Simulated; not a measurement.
# AlCu₃: a line through a two-coordinate scan

Aim: follow the energy of AlCu₃ (Fm-3m, No. 225; 4 atoms in the cell) along one coordinate, length along [111] over the lengths across it, with the other held at volume per atom = 12.03 Å³.

Method: DFT PBE, scalar-relativistic, plane waves, PAW.

17 further runs of the same task are left out: 17 set aside as unsound or not needed. Runs told in other sessions of the task aren't counted.

**1. Starting point**

The structure is cubic, space group Fm-3m (No. 225). The conventional cell has a = 5.853 Å, b = 5.853 Å, c = 5.853 Å, α = 90.00°, β = 90.00°, γ = 90.00°. Around Al (site symmetry m-3m) lie 8 Cu at 2.53 Å. Cu (site symmetry m-3m) has 8 Cu at 2.53 Å in its first shell of neighbours. Cu (site symmetry -43m) has 4 Al at 2.53 Å and 4 Cu at 2.53 Å in its first shell of neighbours.

Coordinates:

```cif
data_structure
_symmetry_space_group_name_H-M 'P 1'
_symmetry_Int_Tables_number 1
_cell_length_a 4.1388
_cell_length_b 4.1388
_cell_length_c 4.1388
_cell_angle_alpha 60.000
_cell_angle_beta 60.000
_cell_angle_gamma 60.000
_cell_volume 50.13
loop_
_atom_site_label
_atom_site_type_symbol
_atom_site_fract_x
_atom_site_fract_y
_atom_site_fract_z
_atom_site_occupancy
Al1 Al 0.00000 0.00000 0.00000 1
Cu1 Cu 0.50000 0.50000 0.50000 1
Cu2 Cu 0.25000 0.25000 0.25000 1
Cu3 Cu 0.75000 0.75000 0.75000 1
```

It goes back to an entry of the Materials Project, which need not be the stable form.

This cell was relaxed beforehand with the same method: volume 12.53 Å³/atom, gap on the mesh none (metal).

**2. What is varied**

The energy is mapped over volume and the cell's shape.

The axes are (1) volume per atom: 7 values from 11.03 to 14.04 Å³; (2) length along [111] over the lengths across it, relative to the cubic cell: 7 values from 0.834 to 1.200.

Nothing else is relaxed (fractional coordinates fixed). Energies count from the relaxed crystal. Points are written as (first, second).

**3. Grid point (12.03 Å³, 0.834)**

File input.yaml:

```yaml
crystal:
  lattice:
    - [-0.3403027306, 2.7273300571, 2.7273300571]
    - [2.7273300571, -0.3403027306, 2.7273300571]
    - [2.7273300571, 2.7273300571, -0.3403027306]
  atoms:
    - { symbol: Al, position: [0.0, 0.0, 0.0] }
    - { symbol: Cu, position: [0.5, 0.5, 0.5] }
    - { symbol: Cu, position: [0.25, 0.25, 0.25] }
    - { symbol: Cu, position: [0.75, 0.75, 0.75] }
basis:
  ecutwfc: 520.0
kpoints:
  mp_grid: { grid: [14, 14, 14] }
hamiltonian:
  xc: pbe
  pseudopotentials: { kind: paw, paw: { folder: soft_1 } }
scf:
  occupations: { method: gaussian, width: 0.15 }
output:
  forces: true
  stress: true
  eigenvalues: true
```

Command:

```
$ dft run input.yaml --threads 2 --pin off --max-ram 4096MiB --backend cpu --events-out ev --progress --plain --runs-dir out
```

The program printed, cut to the lines that bear on the results:

```text
Warning: RAYON_NUM_THREADS=2 ignored (pool sized by the plan → 2); use --threads N
[...]
Pseudopotentials: kind: paw
Pseudopotential: Al, paw, valence charge 3, recommended cutoff 420 eV (normal), <dir>
Pseudopotential: Cu, paw, valence charge 19, recommended cutoff 420 eV (normal), <dir>
Functional definition: PBE
[...]
Crystal: 4 atoms, lattice volume = 48.128 Å³
Basis set: ecut = 520 eV, 1271 PW (Γ), exchange–correlation on 60×60×60 points (8 copies of the dense FFT grid, shifted against one another)
Bands: 36, of which v1, the nominal top of the filled ones, is band 30 counted from 1 (29 counted from 0)
Symmetry: 12 space group operations
Space group: R-3m (ITA 166), of the structure as read, at distance tolerance 3.6e-5 Å
k-points: 288 of 2744
[...]
SCF iter   1: F=—  HF=-20416.947669 eV  |F-HF|=—  |Δ(HF+E_count)|=         —  Δρ=2.89e-1  dr2=2.64e1  ethr=3.10e-3  ⟨swp⟩=4.9  Hψ=34744  notcnv=0  defer=3
[...]
SCF iter  12: F=-20412.681962 eV  HF=-20412.681962 eV  |F-HF|=6.60e-9  |Δ(HF+E_count)|=   2.77e-8  Δρ=3.61e-6  dr2=2.99e-9  ethr=3.48e-11  ⟨swp⟩=3.6  Hψ=29261  notcnv=0
[...]
SCF converged after 12 iterations
Free energy (F): -20412.681962 eV
[...]
E sigma→0 (E₀):  -20412.675882 eV
Entropy (-TS):   -0.012159 eV (-3.040 meV/atom)
Fermi energy:    15.227930 eV
[...]
--- Forces (eV/Å), atoms counted from 1 ---
  atom   1  Al     0.00000000     0.00000000     0.00000000
  atom   2  Cu     0.00000000     0.00000000    -0.00000000
  atom   3  Cu    -0.09462799    -0.09462799    -0.09462799
  atom   4  Cu     0.09462799     0.09462799     0.09462799
[...]
--- Stress (GPa, compression-positive) ---
       13.867716      21.042734      21.042734
       21.042734      13.867716      21.042734
       21.042734      21.042734      13.867716
  P = ⅓ Tr σ = 13.8677 GPa (138.677 kbar)
--- Band table (eV; the first three rows and the last of 288) ---
[...]
```

It took 11 s on 2 threads of Intel Xeon 6975P-C (Granite Rapids), shared host; peak memory 0.76 GiB.

On the map this point reads 265 meV/atom.

**4. Point (12.03 Å³, 0.886)**

Changes to input.yaml since step 3:

```diff
@@ -2,5 +2,5 @@
   lattice:
-    - [-0.3403027306, 2.7273300571, 2.7273300571]
-    - [2.7273300571, -0.3403027306, 2.7273300571]
-    - [2.7273300571, 2.7273300571, -0.3403027306]
+    - [-0.2290772861, 2.7771863115, 2.7771863115]
+    - [2.7771863115, -0.2290772861, 2.7771863115]
+    - [2.7771863115, 2.7771863115, -0.2290772861]
   atoms:
```

Command:

```
$ dft run input.yaml --threads 2 --pin off --max-ram 4096MiB --backend cpu --events-out ev --progress --plain --runs-dir out
```

The program printed, cut to the lines that bear on the results:

```text
Warning: RAYON_NUM_THREADS=2 ignored (pool sized by the plan → 2); use --threads N
[...]
Pseudopotentials: kind: paw
Pseudopotential: Al, paw, valence charge 3, recommended cutoff 420 eV (normal), <dir>
Pseudopotential: Cu, paw, valence charge 19, recommended cutoff 420 eV (normal), <dir>
Functional definition: PBE
[...]
Crystal: 4 atoms, lattice volume = 48.128 Å³
Basis set: ecut = 520 eV, 1271 PW (Γ), exchange–correlation on 60×60×60 points (8 copies of the dense FFT grid, shifted against one another)
Bands: 36, of which v1, the nominal top of the filled ones, is band 30 counted from 1 (29 counted from 0)
Symmetry: 12 space group operations
Space group: R-3m (ITA 166), of the structure as read, at distance tolerance 3.6e-5 Å
k-points: 288 of 2744
[...]
SCF iter   1: F=—  HF=-20417.621703 eV  |F-HF|=—  |Δ(HF+E_count)|=         —  Δρ=2.92e-1  dr2=2.69e1  ethr=3.10e-3  ⟨swp⟩=4.7  Hψ=34605  notcnv=0  defer=1
[...]
SCF iter  12: F=-20413.287979 eV  HF=-20413.287979 eV  |F-HF|=3.34e-9  |Δ(HF+E_count)|=   1.34e-8  Δρ=2.74e-6  dr2=1.85e-9  ethr=2.45e-11  ⟨swp⟩=3.2  Hψ=28830  notcnv=0
[...]
SCF converged after 12 iterations
Free energy (F): -20413.287979 eV
[...]
E sigma→0 (E₀):  -20413.281985 eV
Entropy (-TS):   -0.011989 eV (-2.997 meV/atom)
Fermi energy:    15.194859 eV
[...]
--- Forces (eV/Å), atoms counted from 1 ---
  atom   1  Al     0.00000000     0.00000000     0.00000000
  atom   2  Cu     0.00000000     0.00000000     0.00000000
  atom   3  Cu    -0.04676397    -0.04676397    -0.04676397
  atom   4  Cu     0.04676397     0.04676397     0.04676397
[...]
--- Stress (GPa, compression-positive) ---
        9.274449      12.496304      12.496304
       12.496304       9.274449      12.496304
       12.496304      12.496304       9.274449
  P = ⅓ Tr σ = 9.2744 GPa (92.744 kbar)
--- Band table (eV; the first three rows and the last of 288) ---
[...]
```

Wall time 11 s (2 threads of Intel Xeon 6975P-C (Granite Rapids), shared host); peak memory 0.75 GiB.

That is 113 meV/atom from the zero.

**5. Point (12.03 Å³, 0.941)**

Changes to input.yaml since step 4:

```diff
@@ -2,5 +2,5 @@
   lattice:
-    - [-0.2290772861, 2.7771863115, 2.7771863115]
-    - [2.7771863115, -0.2290772861, 2.7771863115]
-    - [2.7771863115, 2.7771863115, -0.2290772861]
+    - [-0.1156826026, 2.8303938655, 2.8303938655]
+    - [2.8303938655, -0.1156826026, 2.8303938655]
+    - [2.8303938655, 2.8303938655, -0.1156826026]
   atoms:
```

Command:

```
$ dft run input.yaml --threads 2 --pin off --max-ram 4096MiB --backend cpu --events-out ev --progress --plain --runs-dir out
```

The program printed, cut to the lines that bear on the results:

```text
Warning: RAYON_NUM_THREADS=2 ignored (pool sized by the plan → 2); use --threads N
[...]
Pseudopotentials: kind: paw
Pseudopotential: Al, paw, valence charge 3, recommended cutoff 420 eV (normal), <dir>
Pseudopotential: Cu, paw, valence charge 19, recommended cutoff 420 eV (normal), <dir>
Functional definition: PBE
[...]
Crystal: 4 atoms, lattice volume = 48.128 Å³
Basis set: ecut = 520 eV, 1301 PW (Γ), exchange–correlation on 60×60×60 points (8 copies of the dense FFT grid, shifted against one another)
Bands: 36, of which v1, the nominal top of the filled ones, is band 30 counted from 1 (29 counted from 0)
Symmetry: 12 space group operations
Space group: R-3m (ITA 166), of the structure as read, at distance tolerance 3.6e-5 Å
k-points: 288 of 2744
[...]
SCF iter   1: F=—  HF=-20417.975675 eV  |F-HF|=—  |Δ(HF+E_count)|=         —  Δρ=2.93e-1  dr2=2.71e1  ethr=3.10e-3  ⟨swp⟩=4.6  Hψ=34633  notcnv=0
[...]
SCF iter  11: F=-20413.610439 eV  HF=-20413.610439 eV  |F-HF|=6.64e-9  |Δ(HF+E_count)|=   7.65e-9  Δρ=4.50e-6  dr2=7.47e-9  ethr=4.14e-11  ⟨swp⟩=3.1  Hψ=28988  notcnv=0
[...]
SCF converged after 11 iterations
Free energy (F): -20413.610439 eV
[...]
E sigma→0 (E₀):  -20413.604505 eV
Entropy (-TS):   -0.011869 eV (-2.967 meV/atom)
Fermi energy:    15.178656 eV
[...]
--- Forces (eV/Å), atoms counted from 1 ---
  atom   1  Al    -0.00000000    -0.00000000    -0.00000000
  atom   2  Cu     0.00000000     0.00000000    -0.00000000
  atom   3  Cu    -0.01645803    -0.01645803    -0.01645803
  atom   4  Cu     0.01645803     0.01645803     0.01645803
[...]
--- Stress (GPa, compression-positive) ---
        6.777772       5.461382       5.461382
        5.461382       6.777772       5.461382
        5.461382       5.461382       6.777772
  P = ⅓ Tr σ = 6.7778 GPa (67.778 kbar)
--- Band table (eV; the first three rows and the last of 288) ---
[...]
```

Wall time 10 s (2 threads of Intel Xeon 6975P-C (Granite Rapids), shared host); peak memory 0.76 GiB.

Energy on the map's scale: 33 meV/atom.

**6. Point (12.03 Å³, 1.062)**

Changes to input.yaml since step 5:

```diff
@@ -2,5 +2,5 @@
   lattice:
-    - [-0.1156826026, 2.8303938655, 2.8303938655]
-    - [2.8303938655, -0.1156826026, 2.8303938655]
-    - [2.8303938655, 2.8303938655, -0.1156826026]
+    - [0.1178876702, 2.947191756, 2.947191756]
+    - [2.947191756, 0.1178876702, 2.947191756]
+    - [2.947191756, 2.947191756, 0.1178876702]
   atoms:
```

Command:

```
$ dft run input.yaml --threads 2 --pin off --max-ram 4096MiB --backend cpu --events-out ev --progress --plain --runs-dir out
```

The program printed, cut to the lines that bear on the results:

```text
[...]
SCF converged after 11 iterations
Free energy (F): -20413.627569 eV
[...]
E sigma→0 (E₀):  -20413.622250 eV
Entropy (-TS):   -0.010638 eV (-2.659 meV/atom)
Fermi energy:    15.174965 eV
[...]
--- Forces (eV/Å), atoms counted from 1 ---
  atom   1  Al    -0.00000000     0.00000000     0.00000000
  atom   2  Cu     0.00000000     0.00000000    -0.00000000
  atom   3  Cu     0.00925595     0.00925595     0.00925595
  atom   4  Cu    -0.00925595    -0.00925595    -0.00925595
[...]
--- Stress (GPa, compression-positive) ---
        6.669958      -4.122375      -4.122375
       -4.122375       6.669958      -4.122375
       -4.122375      -4.122375       6.669958
  P = ⅓ Tr σ = 6.6700 GPa (66.700 kbar)
--- Band table (eV; the first three rows and the last of 288) ---
[...]
```

Run time: 10 s. Hardware: 2 threads of Intel Xeon 6975P-C (Granite Rapids), shared host; peak memory 0.76 GiB.

On the map this point reads 29 meV/atom.

**7. Point (12.03 Å³, 1.129)**

Changes to input.yaml since step 6:

```diff
@@ -2,5 +2,5 @@
   lattice:
-    - [0.1178876702, 2.947191756, 2.947191756]
-    - [2.947191756, 0.1178876702, 2.947191756]
-    - [2.947191756, 2.947191756, 0.1178876702]
+    - [0.2384458365, 3.0110718419, 3.0110718419]
+    - [3.0110718419, 0.2384458365, 3.0110718419]
+    - [3.0110718419, 3.0110718419, 0.2384458365]
   atoms:
```

Command:

```
$ dft run input.yaml --threads 2 --pin off --max-ram 4096MiB --backend cpu --events-out ev --progress --plain --runs-dir out
```

The program printed, cut to the lines that bear on the results:

```text
Warning: RAYON_NUM_THREADS=2 ignored (pool sized by the plan → 2); use --threads N
[...]
Pseudopotentials: kind: paw
Pseudopotential: Al, paw, valence charge 3, recommended cutoff 420 eV (normal), <dir>
Pseudopotential: Cu, paw, valence charge 19, recommended cutoff 420 eV (normal), <dir>
Functional definition: PBE
[...]
Crystal: 4 atoms, lattice volume = 48.128 Å³
Basis set: ecut = 520 eV, 1279 PW (Γ), exchange–correlation on 64×64×64 points (8 copies of the dense FFT grid, shifted against one another)
Bands: 36, of which v1, the nominal top of the filled ones, is band 30 counted from 1 (29 counted from 0)
Symmetry: 12 space group operations
Space group: R-3m (ITA 166), of the structure as read, at distance tolerance 3.6e-5 Å
k-points: 288 of 2744
[...]
SCF iter   1: F=—  HF=-20417.777232 eV  |F-HF|=—  |Δ(HF+E_count)|=         —  Δρ=2.93e-1  dr2=2.70e1  ethr=3.10e-3  ⟨swp⟩=4.6  Hψ=34610  notcnv=0  defer=1
[...]
SCF iter  12: F=-20413.416831 eV  HF=-20413.416831 eV  |F-HF|=2.73e-9  |Δ(HF+E_count)|=   9.78e-9  Δρ=2.32e-6  dr2=1.42e-9  ethr=2.66e-11  ⟨swp⟩=3.1  Hψ=28801  notcnv=0
[...]
SCF converged after 12 iterations
Free energy (F): -20413.416831 eV
[...]
E sigma→0 (E₀):  -20413.410967 eV
Entropy (-TS):   -0.011729 eV (-2.932 meV/atom)
Fermi energy:    15.182089 eV
[...]
--- Forces (eV/Å), atoms counted from 1 ---
  atom   1  Al     0.00000000     0.00000000     0.00000000
  atom   2  Cu     0.00000000     0.00000000    -0.00000000
  atom   3  Cu     0.00960197     0.00960197     0.00960197
  atom   4  Cu    -0.00960197    -0.00960197    -0.00960197
[...]
--- Stress (GPa, compression-positive) ---
        8.404411      -7.176883      -7.176883
       -7.176883       8.404411      -7.176883
       -7.176883      -7.176883       8.404411
  P = ⅓ Tr σ = 8.4044 GPa (84.044 kbar)
--- Band table (eV; the first three rows and the last of 288) ---
[...]
```

It took 12 s on 2 threads of Intel Xeon 6975P-C (Granite Rapids), shared host; peak memory 0.76 GiB.

Energy on the map's scale: 81 meV/atom.

**8. The run at (12.03 Å³, 1.200)**

Changes to input.yaml since step 7:

```diff
@@ -2,5 +2,5 @@
   lattice:
-    - [0.2384458365, 3.0110718419, 3.0110718419]
-    - [3.0110718419, 0.2384458365, 3.0110718419]
-    - [3.0110718419, 3.0110718419, 0.2384458365]
+    - [0.3615594623, 3.0786896899, 3.0786896899]
+    - [3.0786896899, 0.3615594623, 3.0786896899]
+    - [3.0786896899, 3.0786896899, 0.3615594623]
   atoms:
```

Command:

```
$ dft run input.yaml --threads 2 --pin off --max-ram 4096MiB --backend cpu --events-out ev --progress --plain --runs-dir out
```

The program printed, cut to the lines that bear on the results:

```text
[...]
SCF converged after 12 iterations
Free energy (F): -20413.117792 eV
[...]
E sigma→0 (E₀):  -20413.112446 eV
Entropy (-TS):   -0.010690 eV (-2.673 meV/atom)
Fermi energy:    15.195601 eV
[...]
--- Forces (eV/Å), atoms counted from 1 ---
  atom   1  Al     0.00000000     0.00000000    -0.00000000
  atom   2  Cu     0.00000000    -0.00000000     0.00000000
  atom   3  Cu     0.00488015     0.00488015     0.00488015
  atom   4  Cu    -0.00488015    -0.00488015    -0.00488015
[...]
--- Stress (GPa, compression-positive) ---
       10.926752      -9.041927      -9.041927
       -9.041927      10.926752      -9.041927
       -9.041927      -9.041927      10.926752
  P = ⅓ Tr σ = 10.9268 GPa (109.268 kbar)
--- Band table (eV; the first three rows and the last of 288) ---
[...]
```

It took 11 s on 2 threads of Intel Xeon 6975P-C (Granite Rapids), shared host; peak memory 0.77 GiB.

That is 156 meV/atom from the zero.

**9. The line in numbers**

| length along [111] over the lengths across it, relative to the cubic cell | step | energy (meV/atom) | slope (meV/atom per unit) | pressure (GPa) | largest force on an atom (eV/Å) |
| --- | --- | --- | --- | --- | --- |
| 0.834 | 3 | 265 | −3791 | 13.9 | 0.164 |
| 0.886 | 4 | 113 | −2119 | 9.3 | 0.081 |
| 0.941 | 5 | 33 | −872 | 6.8 | 0.029 |
| 1.000 | – | 9 | 0 | 6.0 | 0.000 |
| 1.062 | 6 | 29 | 583 | 6.7 | 0.016 |
| 1.129 | 7 | 81 | 955 | 8.4 | 0.017 |
| 1.200 | 8 | 156 | 1132 | 10.9 | 0.008 |

Energies count from the relaxed crystal. Rows without a step come from runs not printed here or follow by symmetry. Slopes come from the forces (and the stress, where the cell changes), not from differences of energies.

The lowest point computed on the line is at 1.000, 9 meV/atom from the zero. A fit to energies and slopes at the lowest point and its two neighbours puts the minimum at 1.0000, with a curvature of about 12000 meV/atom per (unit)². The highest point computed, at 0.834, lies 256 meV/atom above the lowest. This is one cut through a surface in two coordinates; the map's lowest point lies off it. With the other coordinates free, the energies away from the reference would be the same or lower.
